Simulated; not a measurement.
# InGaAs2: substituted relatives, part 2 of 3

What happens to the structure of InGaAs2 under As → Sb, Ga → Tl? Each swap replaces an element on all its sites; cell and atoms are relaxed again.

DFT r2SCAN, scalar-relativistic, plane waves, PAW. Earlier steps stand in the parts before.

### 4 Coarse relaxation (TlInSb2)

Input file input.yaml:

```yaml
crystal:
  lattice:
    - [2.2542197775, 1.3014743954, 7.3925021009]
    - [-2.2542197775, 1.3014743954, 7.3925021009]
    - [0.0, -2.6029487906, 7.3925021009]
  atoms:
    - { symbol: In, position: [0.6244506565, 0.6244506565, 0.6244506565] }
    - { symbol: Tl, position: [0.1248256547, 0.1248256547, 0.1248256547] }
    - { symbol: Sb, position: [0.005326808, 0.005326808, 0.005326808] }
    - { symbol: Sb, position: [0.4953978808, 0.4953978808, 0.4953978808] }
basis:
  ecutwfc: 500
kpoints:
  mp_grid: { grid: [6, 6, 6] }
hamiltonian:
  xc: r2scan
scf:
  occupations: { method: gaussian, width: 0.1 }
output:
  forces: true
  stress: true
  eigenvalues: true
relax:
  adjacent_minimum: "off"
  f_tol: 0.05
  max_steps: 60
  cell: { stress_tol: 0.5 }
```

Launch:

```sh
dft run input.yaml --threads 1 --pin off --max-ram 2560MiB --backend cpu --events-out ev --progress --plain --runs-dir out
```

The log of the run:

```text
Warning: RAYON_NUM_THREADS=1 ignored (pool sized by the plan → 1); use --threads N
basis.fft_grid_basis auto: the FFT boxes are laid along the combinations [[1, 0, -1], [0, 1, -1], [0, 0, 1]] of the cell's own vectors, 4.508, 4.508 and 7.837 Å long. The dense box has 36×36×60 points. Along the cell's own vectors, as sized, it would have 60×60×60, 2.78 times as many. Of the 6 symmetry operations that the crystal satisfies within crystal.symmetry.tolerance (time reversal apart; of a slab, those that keep its plane) the dense box along the cell's own vectors carries 6, and the one as laid loses 4 of those. basis.fft_grid_basis: typed keeps the cell's own vectors: state it where this run's energies or levels are differenced outside the engine with another run's, or held beside a run that keeps those vectors.
Engine: dft, x86_64-unknown-linux-gnu
Pseudopotentials: kind: paw
Pseudopotential: In, paw, valence charge 13, recommended cutoff 500 eV (meta_gga), In.paw
Pseudopotential: Tl, paw, valence charge 13, recommended cutoff 500 eV (meta_gga), Tl.paw
Pseudopotential: Sb, paw, valence charge 15, recommended cutoff 500 eV (meta_gga), Sb.paw
Functional definition: r2SCAN
  parameter k0 = 0.174
  parameter k1 = 0.065
  parameter a1 = 4.9479
  exchange = r2scan_x(k0 = k0, k1 = k1, a1 = a1)
  correlation = r2scan_c
Crystal: 4 atoms, lattice volume = 130.129 Å³
Basis set: ecut = 500 eV, 3321 PW (Γ), FFT grids on a1−a3, a2−a3, a3, exchange–correlation on 144×144×240 points (64 copies of the dense FFT grid, shifted against one another)
Bands: 34, of which v1, the nominal top of the filled ones, is band 28 counted from 1 (27 counted from 0)
Symmetry: 6 space group operations
Space group: R3m (ITA 160), of the structure as read, at distance tolerance 5.1e-5 Å
k-points: 32 of 216 (time reversal used)
Non-local potential: In, projectors of the file, l = 0: 2, l = 1: 2, l = 2: 2, l = 3: 2
Non-local potential: Tl, projectors of the file, l = 0: 2, l = 1: 2, l = 2: 2, l = 3: 1
Non-local potential: Sb, projectors of the file, l = 0: 2, l = 1: 2, l = 2: 2, l = 3: 2
PAW form: soft (Blöchl's): semilocal exchange-correlation on the pseudo side does not see the compensation charge
PAW frozen core: In, regenerated for the run's functional (the file was generated under x = pbe(κ = 0.804, μ = 0.2195149727645171), c = pbe(β = 0.06672455060314922))
PAW frozen core: Tl, regenerated for the run's functional (the file was generated under x = pbe(κ = 0.804, μ = 0.2195149727645171), c = pbe(β = 0.06672455060314922))
PAW frozen core: Sb, regenerated for the run's functional (the file was generated under x = pbe(κ = 0.804, μ = 0.2195149727645171), c = pbe(β = 0.06672455060314922))
PAW one-centre angular grid: In, 590 points (default); XC on 289 of its mesh's 2783 points in the sphere
PAW one-centre angular grid: Tl, 590 points (default); XC on 160 Gauss nodes
PAW one-centre angular grid: Sb, 590 points (default); XC on 160 Gauss nodes
Initial density: superposition of atomic densities (neutral atoms: chi_scale 0, normalization atom), corrected by the library's trained network
Initial wavefunctions: pseudopotential atomic-orbital guess
Functional: x = r2scan, c = r2scan; τ floored in thin density (d = 2e-4 eV/Å³)
SCF iter   1: F=—  HF=-30068.468916 eV  |F-HF|=—  |Δ(HF+E_count)|=         —  Δρ=7.23e-3  dr2=4.92e-2  dr2_τ=3.46e-2  ethr=1.77e-3  ⟨swp⟩=7.0  Hψ=5011  notcnv=0
preconditioner: auto → Kerker (q_TF=auto, 2.371 Å⁻¹)  [metal: Δε(μ)=0.072 eV  Ē_g=13.558 eV  σ=0.100 eV  W_gap=0.35  n_scr=28 (ndim 8)  ℏωp=19.5 eV  f_vac=0.093  D(μ)=0.27/eV (n_scr^D=0)]
SCF iter   2: F=—  HF=-30068.483564 eV  |F-HF|=—  |Δ(HF+E_count)|=   1.46e-2  Δρ=3.31e-3  dr2=1.12e-2  dr2_τ=5.10e-4  ethr=8.78e-5  ⟨swp⟩=2.0  Hψ=1981  notcnv=0  defer=40
SCF iter   3: F=—  HF=-30068.481459 eV  |F-HF|=—  |Δ(HF+E_count)|=   2.10e-3  Δρ=6.46e-4  dr2=1.02e-3  dr2_τ=8.87e-6  ethr=2.00e-5  ⟨swp⟩=2.0  Hψ=1502  notcnv=0  defer=41
SCF iter   4: F=—  HF=-30068.481468 eV  |F-HF|=—  |Δ(HF+E_count)|=   9.68e-6  Δρ=2.07e-4  dr2=2.80e-4  dr2_τ=1.22e-6  ethr=1.82e-6  ⟨swp⟩=2.0  Hψ=1239  notcnv=0  defer=40
SCF iter   5: F=—  HF=-30068.481432 eV  |F-HF|=—  |Δ(HF+E_count)|=   3.63e-5  Δρ=9.69e-5  dr2=9.07e-5  dr2_τ=1.63e-7  ethr=5.00e-7  ⟨swp⟩=2.1  Hψ=1202  notcnv=0  defer=40
SCF iter   6: F=—  HF=-30068.481413 eV  |F-HF|=—  |Δ(HF+E_count)|=   1.94e-5  Δρ=5.47e-5  dr2=1.07e-5  dr2_τ=8.87e-8  ethr=1.62e-7  ⟨swp⟩=2.4  Hψ=1420  notcnv=0  defer=43
SCF iter   7: F=—  HF=-30068.481412 eV  |F-HF|=—  |Δ(HF+E_count)|=   1.12e-6  Δρ=2.05e-5  dr2=1.47e-6  dr2_τ=1.39e-8  ethr=1.92e-8  ⟨swp⟩=2.7  Hψ=1715  notcnv=0  defer=43
SCF iter   8: F=—  HF=-30068.481412 eV  |F-HF|=—  |Δ(HF+E_count)|=   9.09e-8  Δρ=7.69e-6  dr2=1.94e-7  dr2_τ=1.51e-9  ethr=2.63e-9  ⟨swp⟩=2.8  Hψ=1787  notcnv=0  defer=43
SCF iter   9: F=-30068.481412 eV  HF=-30068.481412 eV  |F-HF|=4.93e-9  |Δ(HF+E_count)|=   1.08e-9  Δρ=3.12e-6  dr2=2.74e-8  dr2_τ=5.75e-10  ethr=1.79e-10  ⟨swp⟩=10.5  Hψ=4799  notcnv=0
SCF 1 converged in 9 iterations: F = -30068.481412 eV  dr2 = 2.74e-8
relax step   1: F+E_penalty+E_count = -30068.48141179 eV  Δ(F+E_penalty+E_count) = +0.000e0 eV  max|allowed force component| = 1.895e0 eV/Å  Δτ_max = 0.0000 Å  P = +6.206 GPa  Ω = 130.129 Å³  (9 SCF iters, dr2 threshold 1.00e-7 eV, accepted)
Crystal: 4 atoms, lattice volume = 140.350 Å³
Basis set: ecut = 500 eV, 3585 PW (Γ), FFT grids on a1−a3, a2−a3, a3, exchange–correlation on 144×144×240 points (64 copies of the dense FFT grid, shifted against one another)
Initial density: handed on by an earlier stage of this run
Initial wavefunctions: those handed on with the density
iter 1 solved again at ethr=1.96e-4 eV; its pass at ethr=3.10e-3 eV (dr2=1.10e-1 eV) is discarded
SCF iter   1: F=—  HF=-30067.637070 eV  |F-HF|=—  |Δ(HF+E_count)|=         —  Δρ=6.79e-3  dr2=1.09e-1  dr2_τ=1.18e0  ethr=1.96e-4  ⟨swp⟩=1.2  Hψ=6202  notcnv=0
preconditioner: auto → Kerker (q_TF=auto, 2.341 Å⁻¹)  [metal: Δε(μ)=0.049 eV  Ē_g=13.101 eV  σ=0.100 eV  W_gap=0.26  n_scr=28 (ndim 8)  ℏωp=18.8 eV  f_vac=0.123  D(μ)=0.20/eV (n_scr^D=0)]
SCF iter   2: F=—  HF=-30068.897924 eV  |F-HF|=—  |Δ(HF+E_count)|=    1.26e0  Δρ=4.95e-3  dr2=5.14e-2  dr2_τ=1.14e-3  ethr=1.95e-4  ⟨swp⟩=3.2  Hψ=2493  notcnv=0  defer=1
preconditioner: auto → Resta (q_TF=auto, 2.341 Å⁻¹)  ε∞=3.1  [insulator: Δε(μ)=0.142 eV  Ē_g=13.107 eV  σ=0.100 eV  W_gap=0.56  n_scr=28 (ndim 8)  ℏωp=18.8 eV  f_vac=0.119  D(μ)=0.21/eV (n_scr^D=0)  ε∞_Penn≈3.1]
SCF iter   3: F=—  HF=-30068.892819 eV  |F-HF|=—  |Δ(HF+E_count)|=   5.11e-3  Δρ=2.73e-3  dr2=8.72e-3  dr2_τ=1.49e-4  ethr=9.18e-5  ⟨swp⟩=2.1  Hψ=1286  notcnv=0  defer=1
SCF iter   4: F=—  HF=-30068.894593 eV  |F-HF|=—  |Δ(HF+E_count)|=   1.77e-3  Δρ=5.17e-4  dr2=3.92e-4  dr2_τ=2.96e-5  ethr=1.56e-5  ⟨swp⟩=2.2  Hψ=1640  notcnv=0  defer=2
SCF iter   5: F=—  HF=-30068.894800 eV  |F-HF|=—  |Δ(HF+E_count)|=   2.07e-4  Δρ=1.74e-4  dr2=1.15e-4  dr2_τ=4.63e-6  ethr=7.00e-7  ⟨swp⟩=2.4  Hψ=1726  notcnv=0  defer=3
SCF iter   6: F=—  HF=-30068.894802 eV  |F-HF|=—  |Δ(HF+E_count)|=   1.68e-6  Δρ=1.06e-4  dr2=2.80e-5  dr2_τ=6.80e-7  ethr=2.06e-7  ⟨swp⟩=2.3  Hψ=1369  notcnv=0  defer=3
SCF iter   7: F=—  HF=-30068.894800 eV  |F-HF|=—  |Δ(HF+E_count)|=   1.69e-6  Δρ=4.60e-5  dr2=6.76e-6  dr2_τ=4.25e-8  ethr=5.00e-8  ⟨swp⟩=3.0  Hψ=1998  notcnv=0  defer=3
SCF iter   8: F=—  HF=-30068.894799 eV  |F-HF|=—  |Δ(HF+E_count)|=   8.83e-7  Δρ=2.42e-5  dr2=1.75e-6  dr2_τ=1.77e-8  ethr=1.21e-8  ⟨swp⟩=2.0  Hψ=1154  notcnv=0  defer=3
SCF iter   9: F=-30068.894799 eV  HF=-30068.894799 eV  |F-HF|=1.57e-7  |Δ(HF+E_count)|=   2.96e-7  Δρ=7.99e-6  dr2=2.20e-7  dr2_τ=2.44e-9  ethr=7.14e-10  ⟨swp⟩=7.0  Hψ=5244  notcnv=0
SCF 2 converged in 9 iterations: F = -30068.894799 eV  dr2 = 2.20e-7
relax step   2: F+E_penalty+E_count = -30068.89479881 eV  Δ(F+E_penalty+E_count) = -4.134e-1 eV  max|allowed force component| = 5.137e-1 eV/Å  Δτ_max = 0.1949 Å  P = +1.645 GPa  Ω = 140.350 Å³  energy of the carried Pulay correction = -5.292e-4 eV  (9 SCF iters, dr2 threshold 4.00e-7 eV, accepted)
Crystal: 4 atoms, lattice volume = 145.081 Å³
Basis set: ecut = 500 eV, 3687 PW (Γ), FFT grids on a1−a3, a2−a3, a3, exchange–correlation on 144×144×240 points (64 copies of the dense FFT grid, shifted against one another)
iter 1 solved again at ethr=9.22e-6 eV; its pass at ethr=3.10e-3 eV (dr2=5.16e-3 eV) is discarded
SCF iter   1: F=—  HF=-30068.806248 eV  |F-HF|=—  |Δ(HF+E_count)|=         —  Δρ=1.58e-3  dr2=5.16e-3  dr2_τ=1.01e-1  ethr=9.22e-6  ⟨swp⟩=2.2  Hψ=6033  notcnv=0
preconditioner: auto → Resta (q_TF=auto, 2.328 Å⁻¹)  ε∞=3.0  [insulator: Δε(μ)=0.141 eV  Ē_g=12.974 eV  σ=0.100 eV  W_gap=0.54  n_scr=28 (ndim 8)  ℏωp=18.5 eV  f_vac=0.125  D(μ)=0.19/eV (n_scr^D=0)  ε∞_Penn≈3.0]
SCF iter   2: F=—  HF=-30068.943443 eV  |F-HF|=—  |Δ(HF+E_count)|=   1.37e-1  Δρ=1.28e-3  dr2=2.50e-3  dr2_τ=5.87e-5  ethr=9.21e-6  ⟨swp⟩=3.0  Hψ=2364  notcnv=0
SCF iter   3: F=—  HF=-30068.943503 eV  |F-HF|=—  |Δ(HF+E_count)|=   6.02e-5  Δρ=6.84e-4  dr2=4.98e-4  dr2_τ=7.47e-6  ethr=4.47e-6  ⟨swp⟩=2.0  Hψ=1207  notcnv=0
SCF iter   4: F=—  HF=-30068.943663 eV  |F-HF|=—  |Δ(HF+E_count)|=   1.60e-4  Δρ=1.01e-4  dr2=2.24e-5  dr2_τ=1.41e-6  ethr=8.90e-7  ⟨swp⟩=2.0  Hψ=1345  notcnv=0
SCF iter   5: F=—  HF=-30068.943678 eV  |F-HF|=—  |Δ(HF+E_count)|=   1.44e-5  Δρ=4.89e-5  dr2=6.10e-6  dr2_τ=2.15e-7  ethr=3.99e-8  ⟨swp⟩=2.0  Hψ=1665  notcnv=0
SCF iter   6: F=—  HF=-30068.943678 eV  |F-HF|=—  |Δ(HF+E_count)|=   6.32e-7  Δρ=2.12e-5  dr2=7.55e-7  dr2_τ=2.62e-8  ethr=1.09e-8  ⟨swp⟩=3.0  Hψ=1677  notcnv=0
SCF iter   7: F=-30068.943678 eV  HF=-30068.943678 eV  |F-HF|=9.42e-9  |Δ(HF+E_count)|=   1.30e-8  Δρ=7.62e-6  dr2=9.34e-8  dr2_τ=2.38e-9  ethr=7.14e-10  ⟨swp⟩=6.8  Hψ=4657  notcnv=0
SCF 3 converged in 7 iterations: F = -30068.943678 eV  dr2 = 9.34e-8
relax step   3: F+E_penalty+E_count = -30068.94367834 eV  Δ(F+E_penalty+E_count) = -4.888e-2 eV  max|allowed force component| = 1.605e-1 eV/Å  Δτ_max = 0.0556 Å  P = +0.094 GPa  Ω = 145.081 Å³  energy of the carried Pulay correction = -7.609e-4 eV  (7 SCF iters, dr2 threshold 4.00e-7 eV, accepted)
Crystal: 4 atoms, lattice volume = 145.375 Å³
iter 1 solved again at ethr=3.58e-6 eV; its pass at ethr=3.10e-3 eV (dr2=2.01e-3 eV) is discarded
SCF iter   1: F=—  HF=-30068.933502 eV  |F-HF|=—  |Δ(HF+E_count)|=         —  Δρ=8.81e-4  dr2=2.09e-3  dr2_τ=1.45e-2  ethr=3.58e-6  ⟨swp⟩=2.0  Hψ=5400  notcnv=0
preconditioner: auto → Resta (q_TF=auto, 2.327 Å⁻¹)  ε∞=3.0  [insulator: Δε(μ)=0.202 eV  Ē_g=12.980 eV  σ=0.100 eV  W_gap=0.68  n_scr=28 (ndim 8)  ℏωp=18.5 eV  f_vac=0.120  D(μ)=0.19/eV (n_scr^D=0)  ε∞_Penn≈3.0]
SCF iter   2: F=—  HF=-30068.945776 eV  |F-HF|=—  |Δ(HF+E_count)|=   1.23e-2  Δρ=3.95e-4  dr2=2.33e-4  dr2_τ=1.58e-5  ethr=3.58e-6  ⟨swp⟩=2.3  Hψ=1660  notcnv=0
SCF iter   3: F=—  HF=-30068.945782 eV  |F-HF|=—  |Δ(HF+E_count)|=   6.20e-6  Δρ=2.57e-4  dr2=8.69e-5  dr2_τ=1.50e-6  ethr=4.17e-7  ⟨swp⟩=1.1  Hψ=1090  notcnv=0
SCF iter   4: F=—  HF=-30068.945791 eV  |F-HF|=—  |Δ(HF+E_count)|=   8.64e-6  Δρ=3.53e-5  dr2=2.18e-6  dr2_τ=1.92e-7  ethr=1.55e-7  ⟨swp⟩=2.0  Hψ=1505  notcnv=0
SCF iter   5: F=-30068.945791 eV  HF=-30068.945791 eV  |F-HF|=3.56e-8  |Δ(HF+E_count)|=   1.31e-8  Δρ=1.39e-5  dr2=3.83e-7  dr2_τ=1.28e-8  ethr=7.14e-10  ⟨swp⟩=7.9  Hψ=5540  notcnv=0
SCF 4 converged in 5 iterations: F = -30068.945791 eV  dr2 = 3.83e-7
relax step   4: F+E_penalty+E_count = -30068.94579105 eV  Δ(F+E_penalty+E_count) = -2.113e-3 eV  max|allowed force component| = 4.489e-2 eV/Å  Δτ_max = 0.0164 Å  P = +0.004 GPa  Ω = 145.375 Å³  energy of the carried Pulay correction = -7.751e-4 eV  (5 SCF iters, dr2 threshold 4.00e-7 eV, accepted)
Initial wavefunctions: pseudopotential atomic-orbital guess (no wavefunctions were taken with the density)
iter 1 solved again at ethr=2.21e-7 eV; its pass at ethr=3.10e-3 eV (dr2=1.24e-4 eV) is discarded
SCF iter   1: F=—  HF=-30068.947142 eV  |F-HF|=—  |Δ(HF+E_count)|=         —  Δρ=7.99e-5  dr2=1.57e-6  dr2_τ=9.82e-6  ethr=2.21e-7  ⟨swp⟩=3.0  Hψ=7663  notcnv=0
preconditioner: auto → Resta (q_TF=auto, 2.327 Å⁻¹)  ε∞=3.0  [insulator: Δε(μ)=0.175 eV  Ē_g=12.980 eV  σ=0.100 eV  W_gap=0.64  n_scr=28 (ndim 8)  ℏωp=18.5 eV  f_vac=0.120  D(μ)=0.20/eV (n_scr^D=0)  ε∞_Penn≈3.0]
SCF iter   2: F=—  HF=-30068.947123 eV  |F-HF|=—  |Δ(HF+E_count)|=   1.90e-5  Δρ=4.01e-5  dr2=4.04e-7  dr2_τ=2.39e-7  ethr=2.81e-9  ⟨swp⟩=2.0  Hψ=1671  notcnv=0
SCF iter   3: F=—  HF=-30068.947126 eV  |F-HF|=—  |Δ(HF+E_count)|=   2.71e-6  Δρ=6.21e-6  dr2=2.85e-8  dr2_τ=5.10e-9  ethr=7.21e-10  ⟨swp⟩=2.0  Hψ=1665  notcnv=0
SCF iter   4: F=-30068.947126 eV  HF=-30068.947126 eV  |F-HF|=1.23e-9  |Δ(HF+E_count)|=   5.60e-8  Δρ=1.16e-6  dr2=3.66e-9  dr2_τ=1.61e-10  ethr=7.14e-12  ⟨swp⟩=7.8  Hψ=5151  notcnv=0
SCF 5 converged in 4 iterations: F = -30068.947126 eV  dr2 = 3.66e-9
relax step   5: F+E_penalty+E_count = -30068.94712627 eV  Δ(F+E_penalty+E_count) = -1.335e-3 eV  max|allowed force component| = 4.516e-2 eV/Å  Δτ_max = 0.0000 Å  P = +0.016 GPa  Ω = 145.375 Å³  stress off target by 8.37e-2 GPa  SCF on the basis re-selected at this cell (its energy is not comparable with the rows above)  (4 SCF iters)
basis re-selected at this cell: Δ(F+E_penalty+E_count) = -1.335e-3 eV, ΔP = +0.012 GPa vs the last step (what re-selecting the basis moved, of the pressure what is left beyond the Pulay correction that the steps carried, after the strain that the cell walked since its last selection, with what the two solves' SCF thresholds leave and, on support functions, any second-order correction that the steps lacked; it is no measure of the basis error at this ecutwfc). This SCF's stress stands 8.37e-2 GPa from its target on what of the cell is left free (relax.cell.stress_tol is 5.00e-1 GPa) and its largest allowed force component is 4.52e-2 eV/Å (relax.f_tol is 5.00e-2 eV/Å): within both
SCF converged after 4 iterations
Free energy (F): -30068.947126 eV
Harris-Foulkes:  -30068.947126 eV  (|F-HF|=1.23e-9)
Internal energy: -30068.946122 eV  (E = F + TS)
E sigma→0 (E₀):  -30068.946624 eV
Entropy (-TS):   -0.001004 eV (-0.251 meV/atom)
Fermi energy:    6.807496 eV
--- Per-component energies (eV) ---
  E_band       = -554.963972
  E_kinetic    = 991.460242
  E_local      = -6314.764450  (includes V_loc(G=0)·N_el)
  E_nonlocal   = 1412.221119
  E_hartree    = 2702.149355
  E_xc         = -670.956932
  E_vxc        = -465.154297  (∫ρ·V_xc dr)
  E_paw        = -23586.402533  (= ΣΔE_a)
  E_vpaw       = -1616.431980  (= ΣTr[D̂ρ^β])
  E_aug_tail   = 0.000025  (compensation charges beyond the density's cutoff)
  E_vtau       = 33.406616  (kinetic-family band-sum trace: ∫τ·v_τ [+ j·A + Jᵃ·Aᵃ] dr)
  E_ewald      = -4605.670329
  E_core_change = 3.017381  (= ΣΔE_core)
  E_smearing   = -0.001004  (= −TS)
  E_closure    = 0.000000  (closes the sum)
  Σ components = -30068.947126   (vs F -30068.947126, Δ=0.00e0)
--- Forces (eV/Å), atoms counted from 1 ---
  atom   1  In    -0.00000000    -0.00000000    -0.01100962
  atom   2  Tl     0.00000000    -0.00000000    -0.04515866
  atom   3  Sb     0.00000000     0.00000000     0.03298489
  atom   4  Sb     0.00000000     0.00000000     0.02318065
  max |Σ_I F_I| component: 2.74e-6 eV/Å
--- Stress (GPa, compression-positive) ---
        0.066046       0.000000       0.000000
        0.000000       0.066046      -0.000000
        0.000000      -0.000000      -0.083737
  P = ⅓ Tr σ = 0.0161 GPa (0.161 kbar)
--- Band table (eV; the first three rows and the last of 32) ---
  k-point 0: bands = ["-22.6415", "-22.6415", "-22.6360", "-22.6332", "-22.6253", "-22.6253", "-22.6203", "-22.6203", "-22.6083", "-22.6083", "-8.4479", "-8.4090", "-8.4090", "-8.3417", "-8.3417", "-5.3839", "-5.2502", "-5.2502", "-5.1050", "-5.1050", "-4.3129", "-2.7820", "0.7873", "5.7164", "5.7164", "5.7529", "6.7552", "6.7776", "6.7776", "7.1750", "9.9390", "9.9390", "9.9599", "10.8811"]
  k-point 1: bands = ["-22.6417", "-22.6412", "-22.6358", "-22.6330", "-22.6255", "-22.6252", "-22.6204", "-22.6202", "-22.6084", "-22.6080", "-8.4480", "-8.4125", "-8.4035", "-8.3438", "-8.3413", "-5.3986", "-5.2724", "-5.2365", "-5.1123", "-5.1041", "-4.0423", "-2.6183", "0.7789", "4.1604", "4.3958", "5.4537", "6.2418", "6.2783", "7.8331", "8.4066", "9.6857", "10.6564", "10.7044", "10.8092"]
  k-point 2: bands = ["-22.6421", "-22.6406", "-22.6355", "-22.6326", "-22.6258", "-22.6250", "-22.6206", "-22.6200", "-22.6084", "-22.6074", "-8.4539", "-8.4137", "-8.3935", "-8.3479", "-8.3394", "-5.4505", "-5.2686", "-5.2120", "-5.1251", "-5.0990", "-3.3505", "-2.2930", "0.5211", "2.2858", "3.6595", "5.0547", "5.2080", "5.4815", "8.3972", "8.6526", "9.8335", "11.3180", "11.7172", "11.8992"]
  k-point 31: bands = ["-22.6415", "-22.6415", "-22.6360", "-22.6332", "-22.6253", "-22.6253", "-22.6203", "-22.6203", "-22.6083", "-22.6083", "-8.4479", "-8.4090", "-8.4090", "-8.3417", "-8.3417", "-5.4034", "-5.2505", "-5.2505", "-5.1050", "-5.1050", "-3.8484", "-3.5401", "2.4222", "3.2370", "6.0026", "6.0026", "6.3166", "6.3166", "7.1573", "7.5410", "10.5446", "10.5446", "10.8441", "10.8441"]
--- Relaxed structure (4 steps of the walk, 4 accepted, 1 SCFs on fresh bases) ---
  F+E_penalty+E_count = -30068.94712627 eV   max|allowed force component| = 4.516e-2 eV/Å   (the final SCF, on the basis selected at the relaxed cell)
  cell:  # Å, volume = 145.3748 Å³
    - [2.3439053257662064, 1.3532543708205607, 7.638683210401399]
    - [-2.3439053257662064, 1.3532543708205607, 7.638683210401399]
    - [-1.4455550733078176e-18, -2.7065087415377906, 7.638683210419704]
  atoms:
    - { symbol: In, position: [0.625318445562501, 0.625318445562501, 0.625318445562501] }
    - { symbol: Tl, position: [0.12509975793706354, 0.12509975793706354, 0.12509975793706357] }
    - { symbol: Sb, position: [-0.0016100675189660736, -0.001610067518966076, -0.001610067518966084] }
    - { symbol: Sb, position: [0.5011928640194014, 0.5011928640194014, 0.5011928640194014] }
```

Wall time 4.4 min (1 thread of Intel Xeon at 2.50GHz (Skylake/Cascade Lake), shared host); peak memory 0.79 GiB.

The steps of the relaxation:

```csv
step,energy from step 1 (eV/cell),largest force component (eV/Å),pressure (GPa),volume (Å³)
1,0.0000,1.8948,6.21,130.13
2,-0.4134,0.5137,1.65,140.35
3,-0.4623,0.1605,0.09,145.08
4,-0.4644,0.0449,0.00,145.37
5,-0.4657,0.0452,0.02,145.37
```

Step 1 is the start. Step 5 repeats the geometry before it on a plane-wave basis chosen anew for that cell, so its energy need not be comparable with the rows above.

Lengths and angles in the start's conventional setting:

|  | before | after | change |
| --- | --- | --- | --- |
| a (Å) | 4.508 | 4.688 | +4.0 % |
| b (Å) | 4.508 | 4.688 | +4.0 % |
| c (Å) | 22.178 | 22.916 | +3.3 % |
| volume (Å³/atom) | 32.53 | 36.34 | +11.7 % |
| shortest distance (Å) | 2.650 | 2.844 | +7.3 % |
| space group (0.01 Å) | R3m | R3m | same |

Forces and stress were held to the start's 6 operations: a distortion of lower symmetry was not tested.

[end of part 2 of 3]
